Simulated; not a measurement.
# Co3Ge2: a scan of the volume

Aim, for Co3Ge2: follow the energy without spin against volume.

Program: an electronic-structure code. Level of theory: DFT PBEsol, scalar-relativistic, plane waves, PAW. These are calculated values, not measurements.

3 further runs of the same task are left out: 3 that didn't finish.

### 1 The structure to begin with

It takes space group P-6m2 (No. 187, hexagonal). Conventional cell: a = 3.902 Å, b = 3.902 Å, c = 4.840 Å, α = 90.00°, β = 90.00°, γ = 120.00°. Co (site symmetry 3m) is surrounded by 5 Co at 2.35 to 2.58 Å and 6 Ge at 2.54 to 2.58 Å. Around Co (site symmetry -6m2) lie 5 Ge at 2.25 to 2.42 Å and 6 Co at 2.58 Å. Ge (site symmetry -6m2) has 8 Co at 2.42 to 2.54 Å as nearest neighbours. Around Ge (site symmetry -6m2) lie 9 Co at 2.25 to 2.58 Å.

As a file:

```cif
data_structure
_symmetry_space_group_name_H-M 'P-6m2'
_symmetry_Int_Tables_number 187
_cell_length_a 3.9024
_cell_length_b 3.9024
_cell_length_c 4.8403
_cell_angle_alpha 90.000
_cell_angle_beta 90.000
_cell_angle_gamma 120.000
_cell_volume 63.84
loop_
_atom_site_label
_atom_site_type_symbol
_atom_site_symmetry_multiplicity
_atom_site_Wyckoff_symbol
_atom_site_fract_x
_atom_site_fract_y
_atom_site_fract_z
_atom_site_occupancy
Co1 Co 2 i 0.66667 0.33333 0.24227 1
Co2 Co 1 b 0.00000 0.00000 0.50000 1
Ge1 Ge 1 a 0.00000 0.00000 0.00000 1
Ge2 Ge 1 d 0.33333 0.66667 0.50000 1
```

The structure comes from the Materials Project (structure only); it is used as listed.

### 2 The base input

Input file input.yaml:

```yaml
crystal:
  lattice:
    - [3.9024008337, 0.0, 0.0]
    - [-1.9512004168, 3.3795782577, 0.0]
    - [0.0, 0.0, 4.84032033]
  atoms:
    - { symbol: Co, position: [0.66666667, 0.33333333, 0.24226979], spin: 0.94 }
    - { symbol: Co, position: [0.66666667, 0.33333333, 0.75773021], spin: 0.94 }
    - { symbol: Co, position: [0.0, 0.0, 0.5], spin: 0.51 }
    - { symbol: Ge, position: [0.0, 0.0, 0.0] }
    - { symbol: Ge, position: [0.33333333, 0.66666667, 0.5] }
basis:
  ecutwfc: 420
kpoints:
  mp_grid: { grid: [12, 12, 8] }
hamiltonian:
  xc: pbesol
scf:
  occupations: { method: gaussian, width: 0.1 }
output:
  forces: true
  stress: true
  eigenvalues: true
  populations: true
magnetization:
  spin_polarized: true
```


### 3 V/V0 = 0.8, start: no spin polarisation

Input file input.yaml:

```yaml
crystal:
  lattice:
    - [3.6226680268, 0.0, 0.0]
    - [-1.8113340134, 3.1373225407, 0.0]
    - [0.0, 0.0, 4.493355359]
  atoms:
    - { symbol: Co, position: [0.6666666667, 0.3333333333, 0.24226979] }
    - { symbol: Co, position: [0.6666666667, 0.3333333333, 0.75773021] }
    - { symbol: Co, position: [0.0, 0.0, 0.5] }
    - { symbol: Ge, position: [0.0, 0.0, 0.0] }
    - { symbol: Ge, position: [0.3333333333, 0.6666666667, 0.5] }
basis:
  ecutwfc: 420
kpoints:
  mp_grid: { grid: [12, 12, 8] }
hamiltonian:
  xc: pbesol
scf:
  occupations: { method: gaussian, width: 0.1 }
  lower_state_search: "off"
output:
  forces: true
  stress: true
  eigenvalues: true
```

The run is started by

```console
$ dft run input.yaml --threads 1 --pin off --max-ram 2560MiB --backend cpu --events-out ev --progress --plain --runs-dir out
```

The program printed (excerpt; [...] marks lines left out):

```text
Warning: RAYON_NUM_THREADS=1 ignored (pool sized by the plan → 1); use --threads N
[...]
Pseudopotentials: kind: paw
Pseudopotential: Co, paw, valence charge 17, recommended cutoff 420 eV (normal), Co.paw
Pseudopotential: Ge, paw, valence charge 14, recommended cutoff 420 eV (normal), Ge.paw
Functional definition: PBEsol
[...]
Crystal: 5 atoms, lattice volume = 51.069 Å³
Basis set: ecut = 420 eV, 987 PW (Γ), exchange–correlation on 50×50×64 points (8 copies of the dense FFT grid, shifted against one another)
Bands: 48, of which v1, the nominal top of the filled ones, is band 40 counted from 1 (39 counted from 0)
Symmetry: 12 space group operations
Space group: P-6m2 (ITA 187), of the structure as read, at distance tolerance 3.7e-5 Å
k-points: 95 of 1152 (time reversal used)
[...]
SCF iter   1: F=—  HF=-23785.045029 eV  |F-HF|=—  |Δ(HF+E_count)|=         —  Δρ=2.71e-2  dr2=2.14e-1  ethr=1.77e-3  ⟨swp⟩=5.9  Hψ=15929  notcnv=0  defer=21
[...]
SCF iter   8: F=-23785.012749 eV  HF=-23785.012749 eV  |F-HF|=5.32e-8  |Δ(HF+E_count)|=   1.98e-7  Δρ=1.06e-5  dr2=8.59e-8  ethr=1.27e-10  ⟨swp⟩=8.3  Hψ=19854  notcnv=0
[...]
SCF converged after 8 iterations
Free energy (F): -23785.012749 eV
[...]
E sigma→0 (E₀):  -23784.998273 eV
Entropy (-TS):   -0.028951 eV (-5.790 meV/atom)
Fermi energy:    20.835623 eV
[...]
--- Forces (eV/Å), atoms counted from 1 ---
  atom   1  Co     0.00000000     0.00000000     0.29364584
  atom   2  Co     0.00000000    -0.00000000    -0.29364584
  atom   3  Co     0.00000000    -0.00000000     0.00000000
  atom   4  Ge    -0.00000000     0.00000000     0.00000000
  atom   5  Ge     0.00000000    -0.00000000     0.00000000
[...]
--- Stress (GPa, compression-positive) ---
       58.832361       0.000000      -0.000000
        0.000000      58.832361      -0.000000
       -0.000000      -0.000000      62.938960
  P = ⅓ Tr σ = 60.2012 GPa (602.012 kbar)
--- Band table (eV; the first three rows and the last of 95) ---
[...]
```

It took 19 s on 1 thread of Intel Xeon Platinum 8259CL at 2.50GHz (Skylake/Cascade Lake), shared host; peak memory 0.5 GiB.

Result: -4756.9997 eV/atom at zero smearing, pressure 60.20 GPa, largest force 0.294 eV/Å and no gap on the mesh.

### 4 V/V0 = 0.86, start: no spin polarisation

input.yaml, as its differences from that of step 3:

```diff
@@ -2,5 +2,5 @@
   lattice:
-    - [3.6226680268, 0.0, 0.0]
-    - [-1.8113340134, 3.1373225407, 0.0]
-    - [0.0, 0.0, 4.493355359]
+    - [3.7110604284, 0.0, 0.0]
+    - [-1.8555302142, 3.213872606, 0.0]
+    - [0.0, 0.0, 4.6029923637]
   atoms:
```

The run is started by

```console
$ dft run input.yaml --threads 1 --pin off --max-ram 2560MiB --backend cpu --events-out ev --progress --plain --runs-dir out
```

The program printed (excerpt; [...] marks lines left out):

```text
Warning: RAYON_NUM_THREADS=1 ignored (pool sized by the plan → 1); use --threads N
[...]
Pseudopotentials: kind: paw
Pseudopotential: Co, paw, valence charge 17, recommended cutoff 420 eV (normal), Co.paw
Pseudopotential: Ge, paw, valence charge 14, recommended cutoff 420 eV (normal), Ge.paw
Functional definition: PBEsol
[...]
Crystal: 5 atoms, lattice volume = 54.899 Å³
Basis set: ecut = 420 eV, 1083 PW (Γ), exchange–correlation on 50×50×64 points (8 copies of the dense FFT grid, shifted against one another)
Bands: 48, of which v1, the nominal top of the filled ones, is band 40 counted from 1 (39 counted from 0)
Symmetry: 12 space group operations
Space group: P-6m2 (ITA 187), of the structure as read, at distance tolerance 3.8e-5 Å
k-points: 95 of 1152 (time reversal used)
[...]
SCF iter   1: F=—  HF=-23786.126235 eV  |F-HF|=—  |Δ(HF+E_count)|=         —  Δρ=2.87e-2  dr2=2.72e-1  ethr=1.77e-3  ⟨swp⟩=5.8  Hψ=15690  notcnv=0  defer=37
[...]
SCF iter   8: F=-23786.091008 eV  HF=-23786.091008 eV  |F-HF|=2.02e-8  |Δ(HF+E_count)|=   1.15e-7  Δρ=7.09e-6  dr2=3.57e-8  ethr=1.27e-10  ⟨swp⟩=8.3  Hψ=19549  notcnv=0
[...]
SCF converged after 8 iterations
Free energy (F): -23786.091008 eV
[...]
E sigma→0 (E₀):  -23786.075304 eV
Entropy (-TS):   -0.031408 eV (-6.282 meV/atom)
Fermi energy:    19.112930 eV
[...]
--- Forces (eV/Å), atoms counted from 1 ---
  atom   1  Co     0.00000000     0.00000000     0.32085623
  atom   2  Co     0.00000000     0.00000000    -0.32085623
  atom   3  Co     0.00000000     0.00000000     0.00000000
  atom   4  Ge     0.00000000    -0.00000000     0.00000000
  atom   5  Ge     0.00000000     0.00000000     0.00000000
[...]
--- Stress (GPa, compression-positive) ---
       30.488048       0.000000       0.000000
        0.000000      30.488048       0.000000
        0.000000       0.000000      34.185842
  P = ⅓ Tr σ = 31.7206 GPa (317.206 kbar)
--- Band table (eV; the first three rows and the last of 95) ---
[...]
```

Wall time 20 s (1 thread of Intel Xeon Platinum 8259CL at 2.50GHz (Skylake/Cascade Lake), shared host); peak memory 0.51 GiB.

Result: -4757.2151 eV/atom at zero smearing, pressure 31.72 GPa, largest force 0.321 eV/Å and no gap on the mesh.

### 5 V/V0 = 0.92, start: no spin polarisation

input.yaml, as its differences from that of step 4:

```diff
@@ -2,5 +2,5 @@
   lattice:
-    - [3.7110604284, 0.0, 0.0]
-    - [-1.8555302142, 3.213872606, 0.0]
-    - [0.0, 0.0, 4.6029923637]
+    - [3.7954314463, 0.0, 0.0]
+    - [-1.8977157231, 3.2869400508, 0.0]
+    - [0.0, 0.0, 4.7076414683]
   atoms:
```

The run is started by

```console
$ dft run input.yaml --threads 1 --pin off --max-ram 2560MiB --backend cpu --events-out ev --progress --plain --runs-dir out
```

The program printed (excerpt; [...] marks lines left out):

```text
Warning: RAYON_NUM_THREADS=1 ignored (pool sized by the plan → 1); use --threads N
[...]
Pseudopotentials: kind: paw
Pseudopotential: Co, paw, valence charge 17, recommended cutoff 420 eV (normal), Co.paw
Pseudopotential: Ge, paw, valence charge 14, recommended cutoff 420 eV (normal), Ge.paw
Functional definition: PBEsol
[...]
Crystal: 5 atoms, lattice volume = 58.730 Å³
Basis set: ecut = 420 eV, 1143 PW (Γ), exchange–correlation on 54×54×64 points (8 copies of the dense FFT grid, shifted against one another)
Bands: 48, of which v1, the nominal top of the filled ones, is band 40 counted from 1 (39 counted from 0)
Symmetry: 12 space group operations
Space group: P-6m2 (ITA 187), of the structure as read, at distance tolerance 3.9e-5 Å
k-points: 95 of 1152 (time reversal used)
[...]
SCF iter   1: F=—  HF=-23786.633527 eV  |F-HF|=—  |Δ(HF+E_count)|=         —  Δρ=2.93e-2  dr2=3.17e-1  ethr=1.77e-3  ⟨swp⟩=5.8  Hψ=15540  notcnv=0  defer=41
[...]
SCF iter   9: F=-23786.597094 eV  HF=-23786.597094 eV  |F-HF|=4.96e-8  |Δ(HF+E_count)|=   1.40e-8  Δρ=1.23e-5  dr2=5.59e-8  ethr=1.27e-10  ⟨swp⟩=8.6  Hψ=17333  notcnv=0
[...]
SCF converged after 9 iterations
Free energy (F): -23786.597094 eV
[...]
E sigma→0 (E₀):  -23786.580087 eV
Entropy (-TS):   -0.034013 eV (-6.803 meV/atom)
Fermi energy:    17.608595 eV
[...]
--- Forces (eV/Å), atoms counted from 1 ---
  atom   1  Co     0.00000000     0.00000000     0.32893529
  atom   2  Co     0.00000000     0.00000000    -0.32893529
  atom   3  Co     0.00000000     0.00000000    -0.00000000
  atom   4  Ge     0.00000000    -0.00000000     0.00000000
  atom   5  Ge     0.00000000     0.00000000    -0.00000000
[...]
--- Stress (GPa, compression-positive) ---
       10.653114       0.000000      -0.000000
        0.000000      10.653114      -0.000000
       -0.000000      -0.000000      14.092186
  P = ⅓ Tr σ = 11.7995 GPa (117.995 kbar)
--- Band table (eV; the first three rows and the last of 95) ---
[...]
```

Wall time 22 s (1 thread of Intel Xeon Platinum 8259CL at 2.50GHz (Skylake/Cascade Lake), shared host); peak memory 0.53 GiB.

Read-out: -4757.3160 eV/atom at zero smearing, pressure 11.80 GPa, largest force 0.329 eV/Å and no gap on the mesh.

### 6 V/V0 = 0.96, start: no spin polarisation

input.yaml, as its differences from that of step 5:

```diff
@@ -2,5 +2,5 @@
   lattice:
-    - [3.7954314463, 0.0, 0.0]
-    - [-1.8977157231, 3.2869400508, 0.0]
-    - [0.0, 0.0, 4.7076414683]
+    - [3.849659222, 0.0, 0.0]
+    - [-1.924829611, 3.3339026821, 0.0]
+    - [0.0, 0.0, 4.7749025766]
   atoms:
```

The run is started by

```console
$ dft run input.yaml --threads 1 --pin off --max-ram 2560MiB --backend cpu --events-out ev --progress --plain --runs-dir out
```

The program printed (excerpt; [...] marks lines left out):

```text
Warning: RAYON_NUM_THREADS=1 ignored (pool sized by the plan → 1); use --threads N
[...]
Pseudopotentials: kind: paw
Pseudopotential: Co, paw, valence charge 17, recommended cutoff 420 eV (normal), Co.paw
Pseudopotential: Ge, paw, valence charge 14, recommended cutoff 420 eV (normal), Ge.paw
Functional definition: PBEsol
[...]
Crystal: 5 atoms, lattice volume = 61.283 Å³
Basis set: ecut = 420 eV, 1203 PW (Γ), exchange–correlation on 54×54×64 points (8 copies of the dense FFT grid, shifted against one another)
Bands: 48, of which v1, the nominal top of the filled ones, is band 40 counted from 1 (39 counted from 0)
Symmetry: 12 space group operations
Space group: P-6m2 (ITA 187), of the structure as read, at distance tolerance 3.9e-5 Å
k-points: 95 of 1152 (time reversal used)
[...]
SCF iter   1: F=—  HF=-23786.739206 eV  |F-HF|=—  |Δ(HF+E_count)|=         —  Δρ=2.90e-2  dr2=3.26e-1  ethr=1.77e-3  ⟨swp⟩=5.8  Hψ=15393  notcnv=0  defer=28
[...]
SCF iter   9: F=-23786.703470 eV  HF=-23786.703470 eV  |F-HF|=2.95e-8  |Δ(HF+E_count)|=   1.68e-8  Δρ=8.99e-6  dr2=3.68e-8  ethr=1.27e-10  ⟨swp⟩=8.4  Hψ=16997  notcnv=0
[...]
SCF converged after 9 iterations
Free energy (F): -23786.703470 eV
[...]
E sigma→0 (E₀):  -23786.685547 eV
Entropy (-TS):   -0.035844 eV (-7.169 meV/atom)
Fermi energy:    16.707315 eV
[...]
--- Forces (eV/Å), atoms counted from 1 ---
  atom   1  Co     0.00000000     0.00000000     0.32754429
  atom   2  Co     0.00000000     0.00000000    -0.32754429
  atom   3  Co     0.00000000     0.00000000     0.00000000
  atom   4  Ge     0.00000000    -0.00000000     0.00000000
  atom   5  Ge    -0.00000000     0.00000000     0.00000000
[...]
--- Stress (GPa, compression-positive) ---
        0.834416      -0.000000       0.000000
        0.000000       0.834416       0.000000
        0.000000       0.000000       4.145728
  P = ⅓ Tr σ = 1.9382 GPa (19.382 kbar)
--- Band table (eV; the first three rows and the last of 95) ---
[...]
```

It took 22 s on 1 thread of Intel Xeon Platinum 8259CL at 2.50GHz (Skylake/Cascade Lake), shared host; peak memory 0.53 GiB.

This run gives -4757.3371 eV/atom at zero smearing, pressure 1.94 GPa, largest force 0.328 eV/Å and no gap on the mesh.

### 7 V/V0 = 1.04, start: no spin polarisation

input.yaml, as its differences from that of step 6:

```diff
@@ -2,5 +2,5 @@
   lattice:
-    - [3.849659222, 0.0, 0.0]
-    - [-1.924829611, 3.3339026821, 0.0]
-    - [0.0, 0.0, 4.7749025766]
+    - [3.9537541021, 0.0, 0.0]
+    - [-1.976877051, 3.4240514928, 0.0]
+    - [0.0, 0.0, 4.9040160598]
   atoms:
```

The run is started by

```console
$ dft run input.yaml --threads 1 --pin off --max-ram 2560MiB --backend cpu --events-out ev --progress --plain --runs-dir out
```

The program printed (excerpt; [...] marks lines left out):

```text
[...]
SCF converged after 9 iterations
Free energy (F): -23786.525567 eV
[...]
E sigma→0 (E₀):  -23786.505695 eV
Entropy (-TS):   -0.039743 eV (-7.949 meV/atom)
Fermi energy:    15.107961 eV
[...]
--- Forces (eV/Å), atoms counted from 1 ---
  atom   1  Co     0.00000000     0.00000000     0.31481092
  atom   2  Co     0.00000000     0.00000000    -0.31481092
  atom   3  Co     0.00000000     0.00000000     0.00000000
  atom   4  Ge     0.00000000    -0.00000000     0.00000000
  atom   5  Ge    -0.00000000     0.00000000     0.00000000
[...]
--- Stress (GPa, compression-positive) ---
      -13.035351      -0.000000       0.000000
       -0.000000     -13.035351       0.000000
        0.000000       0.000000      -9.925815
  P = ⅓ Tr σ = -11.9988 GPa (-119.988 kbar)
--- Band table (eV; the first three rows and the last of 95) ---
[...]
```

It took 25 s on 1 thread of Intel Xeon Platinum 8259CL at 2.50GHz (Skylake/Cascade Lake), shared host; peak memory 0.54 GiB.

Result: -4757.3011 eV/atom at zero smearing, pressure -12.00 GPa, largest force 0.315 eV/Å and no gap on the mesh.

### 8 V/V0 = 1.1, start: no spin polarisation

input.yaml, as its differences from that of step 7:

```diff
@@ -2,5 +2,5 @@
   lattice:
-    - [3.9537541021, 0.0, 0.0]
-    - [-1.976877051, 3.4240514928, 0.0]
-    - [0.0, 0.0, 4.9040160598]
+    - [4.0283707831, 0.0, 0.0]
+    - [-2.0141853915, 3.4886714341, 0.0]
+    - [0.0, 0.0, 4.9965664291]
   atoms:
```

The run is started by

```console
$ dft run input.yaml --threads 1 --pin off --max-ram 2560MiB --backend cpu --events-out ev --progress --plain --runs-dir out
```

The program printed (excerpt; [...] marks lines left out):

```text
[...]
SCF converged after 9 iterations
Free energy (F): -23786.151965 eV
[...]
E sigma→0 (E₀):  -23786.130531 eV
Entropy (-TS):   -0.042869 eV (-8.574 meV/atom)
Fermi energy:    14.057831 eV
[...]
--- Forces (eV/Å), atoms counted from 1 ---
  atom   1  Co     0.00000000    -0.00000000     0.30043080
  atom   2  Co     0.00000000    -0.00000000    -0.30043080
  atom   3  Co     0.00000000    -0.00000000     0.00000000
  atom   4  Ge    -0.00000000     0.00000000     0.00000000
  atom   5  Ge     0.00000000    -0.00000000     0.00000000
[...]
--- Stress (GPa, compression-positive) ---
      -19.828155       0.000000       0.000000
        0.000000     -19.828155       0.000000
        0.000000       0.000000     -16.849366
  P = ⅓ Tr σ = -18.8352 GPa (-188.352 kbar)
--- Band table (eV; the first three rows and the last of 95) ---
[...]
```

Run time: 26 s. Hardware: 1 thread of Intel Xeon Platinum 8259CL at 2.50GHz (Skylake/Cascade Lake), shared host; peak memory 0.55 GiB.

Result: -4757.2261 eV/atom at zero smearing, pressure -18.84 GPa, largest force 0.300 eV/Å and no gap on the mesh.

### 9 V/V0 = 1.18, start: no spin polarisation

input.yaml, as its differences from that of step 8:

```diff
@@ -2,5 +2,5 @@
   lattice:
-    - [4.0283707831, 0.0, 0.0]
-    - [-2.0141853915, 3.4886714341, 0.0]
-    - [0.0, 0.0, 4.9965664291]
+    - [4.1237520538, 0.0, 0.0]
+    - [-2.0618760269, 3.5712740375, 0.0]
+    - [0.0, 0.0, 5.1148720371]
   atoms:
```

The run is started by

```console
$ dft run input.yaml --threads 1 --pin off --max-ram 2560MiB --backend cpu --events-out ev --progress --plain --runs-dir out
```

The program printed (excerpt; [...] marks lines left out):

```text
Warning: RAYON_NUM_THREADS=1 ignored (pool sized by the plan → 1); use --threads N
[...]
Pseudopotentials: kind: paw
Pseudopotential: Co, paw, valence charge 17, recommended cutoff 420 eV (normal), Co.paw
Pseudopotential: Ge, paw, valence charge 14, recommended cutoff 420 eV (normal), Ge.paw
Functional definition: PBEsol
[...]
Crystal: 5 atoms, lattice volume = 75.327 Å³
Basis set: ecut = 420 eV, 1445 PW (Γ), exchange–correlation on 60×60×72 points (8 copies of the dense FFT grid, shifted against one another)
Bands: 48, of which v1, the nominal top of the filled ones, is band 40 counted from 1 (39 counted from 0)
Symmetry: 12 space group operations
Space group: P-6m2 (ITA 187), of the structure as read, at distance tolerance 4.2e-5 Å
k-points: 95 of 1152 (time reversal used)
[...]
SCF iter   1: F=—  HF=-23785.472995 eV  |F-HF|=—  |Δ(HF+E_count)|=         —  Δρ=2.11e-2  dr2=1.83e-1  ethr=1.77e-3  ⟨swp⟩=5.8  Hψ=14362  notcnv=0  defer=9
[...]
SCF iter   9: F=-23785.449504 eV  HF=-23785.449504 eV  |F-HF|=6.57e-8  |Δ(HF+E_count)|=   3.49e-8  Δρ=1.22e-5  dr2=8.41e-8  ethr=1.27e-10  ⟨swp⟩=8.2  Hψ=17241  notcnv=0
[...]
SCF converged after 9 iterations
Free energy (F): -23785.449504 eV
[...]
E sigma→0 (E₀):  -23785.425857 eV
Entropy (-TS):   -0.047293 eV (-9.459 meV/atom)
Fermi energy:    12.820660 eV
[...]
--- Forces (eV/Å), atoms counted from 1 ---
  atom   1  Co     0.00000000     0.00000000     0.27871170
  atom   2  Co     0.00000000     0.00000000    -0.27871170
  atom   3  Co     0.00000000     0.00000000     0.00000000
  atom   4  Ge     0.00000000    -0.00000000     0.00000000
  atom   5  Ge     0.00000000     0.00000000     0.00000000
[...]
--- Stress (GPa, compression-positive) ---
      -25.664570       0.000000       0.000000
        0.000000     -25.664570       0.000000
        0.000000       0.000000     -22.852331
  P = ⅓ Tr σ = -24.7272 GPa (-247.272 kbar)
--- Band table (eV; the first three rows and the last of 95) ---
[...]
```

Wall time 27 s (1 thread of Intel Xeon Platinum 8259CL at 2.50GHz (Skylake/Cascade Lake), shared host); peak memory 0.57 GiB.

Result: -4757.0852 eV/atom at zero smearing, pressure -24.73 GPa, largest force 0.279 eV/Å and no gap on the mesh.

### 10 Summary: the volume

The cell is scaled evenly at fixed fractional positions; V0 is the volume of the base cell. Start: no spin polarisation.

```tsv
V/V0	energy above the lowest (meV/atom)	pressure (GPa)
0.80	337	60.2
0.86	122	31.7
0.92	21.1	11.8
0.96	0.00	1.9
1.00	6.92	-5.9
1.04	36.0	-12.0
1.10	111	-18.8
1.18	252	-24.7
```

### 11 Results

| quantity | value |
| --- | --- |
| lowest point, start “no spin polarisation” | V/V0 = 0.96 |

What this shows: For the start “no spin polarisation” the lowest point lies at V/V0 = 0.96. The pressure passes through zero near V/V0 = 0.970, about 12.38 Å³/atom. The base cell is magnetic, so this curve without spin is not the ground state's. Spin polarisation is off in the runs that give these values; a magnetic solution could lie lower.
